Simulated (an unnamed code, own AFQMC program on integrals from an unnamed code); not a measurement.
# The nitrogen atom (quartet): AFQMC on the coupled-cluster ladder, cc-pVQZ

How near does AFQMC come to the top of the ladder for the nitrogen atom (quartet)?

Method: cc-pVQZ, frozen cores; program: unnamed code, Gaussian basis, and an in-house AFQMC program on its integrals; all values are calculated.

Plan: Full CI; PBE (unrestricted); r2SCAN (unrestricted); PBE0 (unrestricted); B3LYP (unrestricted); wB97M-V (unrestricted); B2PLYP (unrestricted); CCSD(T) on UHF; Full CI; Full CI (sextet); CCSDT(Q) on UHF; Phaseless AFQMC, CISD trial on UHF; Phaseless AFQMC, single-determinant trial on UHF; Free-projection AFQMC, CISD trial on UHF.

## Step 1: The atom

A free atom, in its lowest state of this spin that the program finds.

1 atom, charge 0, spin multiplicity 4.

## Step 2: Full CI

in.yaml

```yaml
crystal:
  periodic: [false, false, false]
  atoms:
    - {symbol: N, position_ang: [0.000000, 0.000000, 0.000000]}
basis:
  gaussian: {orbitals: cc-pVQZ}
magnetization: {spin_polarized: false, initial_magnetization: 3}
correlation: {method: fci, electrons: outside_noble_gas}
```

On the command line:

```sh
$ dft run in.yaml --threads 1 --pin off --events-out ev --progress --plain --max-ram 24576MiB --backend cuda --devices 0, --max-vram 18GiB
```

What it wrote:

```text
Functional definition: HF
  name "HF"
  cite "Fock, Z. Phys. 61, 126 (1930) doi:10.1007/BF01340294"
  parent pbe
  exchange = exact_x
  correlation = 0
575 factors; integrals over basis functions are off by at most 2.1e-8 eV
mean field evaluation 1: about -1479.5045 eV, gradient 9.3e0 eV
mean field evaluation 2: about -1479.5045 eV, gradient 9.3e0 eV
mean field evaluation 4: about -1480.2982 eV, gradient 1.5e0 eV
mean field evaluation 8: about -1480.3042 eV, gradient 3.5e-4 eV
mean field -1480.30419823 eV, -54.4001758986 hartree, gradient 1.2e-6 eV, S^2 3.750000; 0 other end points of the search recorded, 0 dependent functions left out
mean field evaluation 16: about -1480.4006 eV, gradient 2.2e-2 eV
1 core orbitals not correlated: weight in the atoms' cores, before any rotation towards them, 1.000 or more for the frozen orbitals, at most 0.000 for the correlated occupied ones
reference -1480.30419823 eV, -54.4001758986 hartree; 4, 1 occupied and 50, 53 virtual orbitals, 575 factors
state -1483.70116569 eV, -54.5250121502 hartree
Total energy: -1483.70116569 eV, -54.5250121502 hartree
```

It took 3.1 min on 1 × NVIDIA H100 80GB HBM3 with 1 thread of AMD EPYC 7R13 (Zen 3), shared host.

From the report: 2,138,146 determinants, symmetry Au.

## Step 3: PBE (unrestricted)

in.yaml

```yaml
crystal:
  periodic: [false, false, false]
  atoms:
    - {symbol: N, position_ang: [0.000000, 0.000000, 0.000000]}
basis:
  gaussian: {orbitals: cc-pVQZ}
magnetization: {spin_polarized: true, initial_magnetization: 3}
hamiltonian: {xc: {name: PBE}}
output: {orbitals: {seedname: orbitals}}
```

On the command line:

```sh
$ dft run in.yaml --threads 1 --pin off --events-out ev --progress --plain --max-ram 8192MiB --backend cpu
```

What it wrote:

```text
Functional definition: PBE
  name "PBE"
  cite "Perdew, Burke & Ernzerhof, Phys. Rev. Lett. 77, 3865 (1996) doi:10.1103/PhysRevLett.77.3865"
  parent pbe
  parameter kappa = 0.804
  parameter beta = 0.06672455060314922
  exchange = pbe_x(kappa = kappa, mu = beta*pi^2/3)
  correlation = pbe_c(beta = beta)
186 factors; their error is unknown
mean field evaluation 1: about -1483.5985 eV, gradient 9.1e0 eV
mean field evaluation 2: about -1483.6562 eV, gradient 8.2e0 eV
mean field evaluation 4: about -1483.9373 eV, gradient 1.1e-3 eV
mean field evaluation 8: about -1483.9333 eV, gradient 1.9e-5 eV
mean field -1483.93329787 eV, -54.5335428505 hartree, gradient 2.6e-5 eV, S^2 3.752315; 0 other end points of the search recorded, 0 dependent functions left out
reference -1483.93332100 eV, -54.5335437005 hartree; 5, 2 occupied and 50, 53 virtual orbitals, 186 factors
Total energy: -1483.93332100 eV, -54.5335437005 hartree
```

It took 0.3 s on 1 thread of AMD EPYC 7R13 (Zen 3), shared host.

From the report: ⟨S²⟩ of the determinant 3.752 (pure quartet: 3.75).

## Step 4: r2SCAN (unrestricted)

Edit in.yaml of step 3 so:

```diff
@@ -7,3 +7,2 @@
 magnetization: {spin_polarized: true, initial_magnetization: 3}
-hamiltonian: {xc: {name: PBE}}
-output: {orbitals: {seedname: orbitals}}
+hamiltonian: {xc: {name: r2SCAN}}
```

Launched as before.

What it wrote:

```text
Functional definition: r2SCAN
  name "r2SCAN"
  cite "Furness, Kaplan, Ning, Perdew & Sun, J. Phys. Chem. Lett. 11, 8208 (2020) doi:10.1021/acs.jpclett.0c02405"
  cite "Furness, Kaplan, Ning, Perdew & Sun, J. Phys. Chem. Lett. 11, 9248 (2020) doi:10.1021/acs.jpclett.0c03077"
  parent r2scan
  parameter k0 = 0.174
  parameter k1 = 0.065
  parameter a1 = 4.9479
  exchange = r2scan_x(k0 = k0, k1 = k1, a1 = a1)
  correlation = r2scan_c
186 factors; their error is unknown
mean field evaluation 1: about -1485.0488 eV, gradient 8.1e0 eV
mean field evaluation 2: about -1485.1637 eV, gradient 5.2e0 eV
mean field evaluation 4: about -1485.2682 eV, gradient 6.8e-3 eV
mean field evaluation 8: about -1485.2616 eV, gradient 2.1e-4 eV
mean field -1485.26164454 eV, -54.5823586903 hartree, gradient 1.2e-5 eV, S^2 3.754385; 0 other end points of the search recorded, 0 dependent functions left out
reference -1485.26164984 eV, -54.5823588850 hartree; 5, 2 occupied and 50, 53 virtual orbitals, 186 factors
Total energy: -1485.26164984 eV, -54.5823588850 hartree
```

Wall time 0.58 s (1 thread of AMD EPYC 7R13 (Zen 3), shared host).

From the report: ⟨S²⟩ of the determinant 3.754 (pure quartet: 3.75).

## Step 5: PBE0 (unrestricted)

Edit in.yaml of step 4 so:

```diff
@@ -7,2 +7,3 @@
 magnetization: {spin_polarized: true, initial_magnetization: 3}
-hamiltonian: {xc: {name: r2SCAN}}
+hamiltonian: {xc: {name: PBE0}}
+output: {orbitals: {seedname: orbitals}}
```

Same command.

What it wrote:

```text
Functional definition: PBE0
  name "PBE0"
  cite "Adamo & Barone, J. Chem. Phys. 110, 6158 (1999) doi:10.1063/1.478522"
  cite "Perdew, Burke & Ernzerhof, Phys. Rev. Lett. 77, 3865 (1996) doi:10.1103/PhysRevLett.77.3865"
  parent pbe
  parameter a = 0.25
  parameter kappa = 0.804
  parameter beta = 0.06672455060314922
  exchange = (1 - a)*pbe_x(kappa = kappa, mu = beta*pi^2/3) + a*exact_x
  correlation = pbe_c(beta = beta)
186 factors; their error is unknown
mean field evaluation 1: about -1484.1073 eV, gradient 6.4e0 eV
mean field evaluation 2: about -1484.2028 eV, gradient 3.5e0 eV
mean field evaluation 4: about -1484.2503 eV, gradient 6.7e-3 eV
mean field evaluation 8: about -1484.2468 eV, gradient 1.5e-4 eV
mean field -1484.24684890 eV, -54.5450656386 hartree, gradient 2.4e-6 eV, S^2 3.752815; 0 other end points of the search recorded, 0 dependent functions left out
reference -1484.24686661 eV, -54.5450662893 hartree; 5, 2 occupied and 50, 53 virtual orbitals, 186 factors
Total energy: -1484.24686661 eV, -54.5450662893 hartree
```

Run time: 0.31 s. Hardware: 1 thread of AMD EPYC 7R13 (Zen 3), shared host.

From the report: ⟨S²⟩ of the determinant 3.753 (pure quartet: 3.75).

## Step 6: B3LYP (unrestricted)

Edit in.yaml of step 5 so:

```diff
@@ -7,3 +7,2 @@
 magnetization: {spin_polarized: true, initial_magnetization: 3}
-hamiltonian: {xc: {name: PBE0}}
-output: {orbitals: {seedname: orbitals}}
+hamiltonian: {xc: {name: B3LYP}}
```

Launched as before.

What it wrote:

```text
Functional definition: B3LYP
  name "B3LYP"
  cite "Stephens, Devlin, Chabalowski & Frisch, J. Phys. Chem. 98, 11623 (1994) doi:10.1021/j100096a001"
  cite "Becke, Phys. Rev. A 38, 3098 (1988) doi:10.1103/PhysRevA.38.3098"
  cite "Lee, Yang & Parr, Phys. Rev. B 37, 785 (1988) doi:10.1103/PhysRevB.37.785"
  cite "Vosko, Wilk & Nusair, Can. J. Phys. 58, 1200 (1980) doi:10.1139/p80-159"
  parameter a0 = 0.2
  parameter ax = 0.72
  parameter ac = 0.81
  exchange = (1 - a0 - ax)*slater_x + ax*b88_x + a0*exact_x
  correlation = (1 - ac)*vwn_rpa_c + ac*lyp_c
186 factors; their error is unknown
mean field evaluation 1: about -1485.6889 eV, gradient 7.4e0 eV
mean field evaluation 2: about -1485.7972 eV, gradient 4.9e0 eV
mean field evaluation 4: about -1485.8899 eV, gradient 3.5e-3 eV
mean field evaluation 8: about -1485.8865 eV, gradient 5.4e-5 eV
mean field -1485.88651402 eV, -54.6053222203 hartree, gradient 5.4e-5 eV, S^2 3.753308; 0 other end points of the search recorded, 0 dependent functions left out
reference -1485.88665836 eV, -54.6053275245 hartree; 5, 2 occupied and 50, 53 virtual orbitals, 186 factors
Total energy: -1485.88665836 eV, -54.6053275245 hartree
```

Run time: 0.27 s. Hardware: 1 thread of AMD EPYC 7R13 (Zen 3), shared host.

From the report: ⟨S²⟩ of the determinant 3.753 (pure quartet: 3.75).

## Step 7: wB97M-V (unrestricted)

Edit in.yaml of step 6 so:

```diff
@@ -7,2 +7,3 @@
 magnetization: {spin_polarized: true, initial_magnetization: 3}
-hamiltonian: {xc: {name: B3LYP}}
+hamiltonian: {xc: {name: wB97M-V}}
+output: {orbitals: {seedname: orbitals}}
```

Launched as before.

What it wrote, shortened:

```text
Functional definition: wB97M-V
  name "wB97M-V"
  cite "Mardirossian & Head-Gordon, J. Chem. Phys. 144, 214110 (2016) doi:10.1063/1.4952647"
  cite "Becke, J. Chem. Phys. 107, 8554 (1997) doi:10.1063/1.475007"
  cite "Vydrov & Van Voorhis, J. Chem. Phys. 133, 244103 (2010) doi:10.1063/1.3521275"
  # Of w^i u^j: cxij and so on, Table III.
[...]
  gx(w, u) = 1 - cx + cx01*u + cx10*w
  gss(w, u) = css00 + css04*u^4 + css10*w + css20*w^2 + css43*w^4*u^3
  gos(w, u) = cos00 + cos10*w + (cos20 + cos21*u)*w^2 + (cos60 + cos61*u)*w^6
[...]
      + integral(e_c_pw_mod_opposite_spin*gos(b97_w_opposite, b97_u_opposite)) + vv10(b, c)
186 factors; their error is unknown
39 factors; integrals over basis functions are off by at most 2.3e-5 eV
[...]
mean field -1485.57261851 eV, -54.5937867730 hartree, gradient 1.9e-5 eV, S^2 3.752992; 0 other end points of the search recorded, 0 dependent functions left out
reference -1485.57263524 eV, -54.5937873877 hartree; 5, 2 occupied and 50, 53 virtual orbitals, 186 factors
Total energy: -1485.57263524 eV, -54.5937873877 hartree
```

Run time: 0.63 s. Hardware: 1 thread of AMD EPYC 7R13 (Zen 3), shared host.

From the report: ⟨S²⟩ of the determinant 3.753 (pure quartet: 3.75).

## Step 8: B2PLYP (unrestricted)

in.yaml

```yaml
crystal:
  periodic: [false, false, false]
  atoms:
    - {symbol: N, position_ang: [0.000000, 0.000000, 0.000000]}
basis:
  gaussian: {orbitals: cc-pVQZ}
magnetization: {spin_polarized: true, initial_magnetization: 3}
hamiltonian: {xc: {name: B2PLYP}}
correlation: {electrons: outside_noble_gas}
```

Same command.

What it wrote, shortened:

```text
Functional definition: B2PLYP
  name "B2PLYP"
  cite "Grimme, J. Chem. Phys. 124, 034108 (2006) doi:10.1063/1.2148954"
  cite "Becke, Phys. Rev. A 38, 3098 (1988) doi:10.1103/PhysRevA.38.3098"
  cite "Lee, Yang & Parr, Phys. Rev. B 37, 785 (1988) doi:10.1103/PhysRevB.37.785"
[...]
329 factors; integrals over basis functions are off by at most 1.4e-4 eV
[...]
mean field -1484.11358242 eV, -54.5401681857 hartree, gradient 7.1e-7 eV, S^2 3.754540; 0 other end points of the search recorded, 0 dependent functions left out
1 core orbitals not correlated: weight in the atoms' cores, before any rotation towards them, 1.000 or more for the frozen orbitals, at most 0.000 for the correlated occupied ones
reference -1484.11367594 eV, -54.5401716225 hartree; 4, 1 occupied and 50, 53 virtual orbitals, 329 factors
second order -3.31384179 eV of doubles, -0.00000000 eV of singles
Total energy: -1485.00841322 eV, -54.5730526111 hartree
```

It took 0.49 s on 1 thread of AMD EPYC 7R13 (Zen 3), shared host.

From the report: ⟨S²⟩ of the determinant 3.755 (pure quartet: 3.75).

## Step 9: CCSD(T) on UHF

in.yaml

```yaml
crystal:
  periodic: [false, false, false]
  atoms:
    - {symbol: N, position_ang: [0.000000, 0.000000, 0.000000]}
basis:
  gaussian: {orbitals: cc-pVQZ}
magnetization: {spin_polarized: true, initial_magnetization: 3}
correlation: {method: ccsd_t, electrons: outside_noble_gas, hamiltonian_folder: ham}
```

On the command line:

```sh
$ dft run in.yaml --threads 1 --pin off --events-out ev --progress --plain --max-ram 24576MiB --backend cuda --devices 0, --max-vram 18GiB
```

What it wrote, shortened:

```text
Functional definition: HF
  name "HF"
  cite "Fock, Z. Phys. 61, 126 (1930) doi:10.1007/BF01340294"
  parent pbe
[...]
329 factors; integrals over basis functions are off by at most 1.4e-4 eV
[...]
mean field -1480.40058242 eV, -54.4037179523 hartree, gradient 1.2e-6 eV, S^2 3.757415; 0 other end points of the search recorded, 0 dependent functions left out
1 core orbitals not correlated: weight in the atoms' cores, before any rotation towards them, 1.000 or more for the frozen orbitals, at most 0.000 for the correlated occupied ones
reference -1480.40058242 eV, -54.4037179523 hartree; 4, 1 occupied and 50, 53 virtual orbitals, 329 factors
second order -2.82665082 eV of doubles, -0.00000000 eV of singles
cycle   1  -3.12549539 eV  change   -3.0e-1 eV  update   2.9e-2
[...]
cycle   8  -3.21901297 eV  change    1.1e-6 eV  update   1.0e-6
perturbative correction -0.07644476 eV, -0.0028092930 hartree
Total energy: -1483.69604014 eV, -54.5248237900 hartree
```

Wall time 2.8 s (1 × NVIDIA H100 80GB HBM3 with 1 thread of AMD EPYC 7R13 (Zen 3), shared host).

From the report: ⟨S²⟩ of the determinant 3.757 (pure quartet: 3.75); correlation -3.2955 eV; T1 0.006; largest double amplitude 0.03.

This run also writes the integrals to the folder ham.

## Step 10: Full CI

in.yaml

```yaml
hamiltonian:
  integrals:
    folder: ../ham
correlation: {method: fci}
```

The command is unchanged.

What it wrote:

```text
Functional definition: HF
  name "HF"
  cite "Fock, Z. Phys. 61, 126 (1930) doi:10.1007/BF01340294"
  parent pbe
  exchange = exact_x
  correlation = 0
reference -1480.40058242 eV, -54.4037179523 hartree; 4, 1 occupied and 50, 53 virtual orbitals, 329 factors
state -1483.70662179 eV, -54.5252126583 hartree
Total energy: -1483.70662179 eV, -54.5252126583 hartree
```

It took 18 min on 1 × NVIDIA H100 80GB HBM3 with 1 thread of AMD EPYC 7R13 (Zen 3), shared host.

From the report: 2,138,146 determinants.

(Continued in part 2 of 2.)
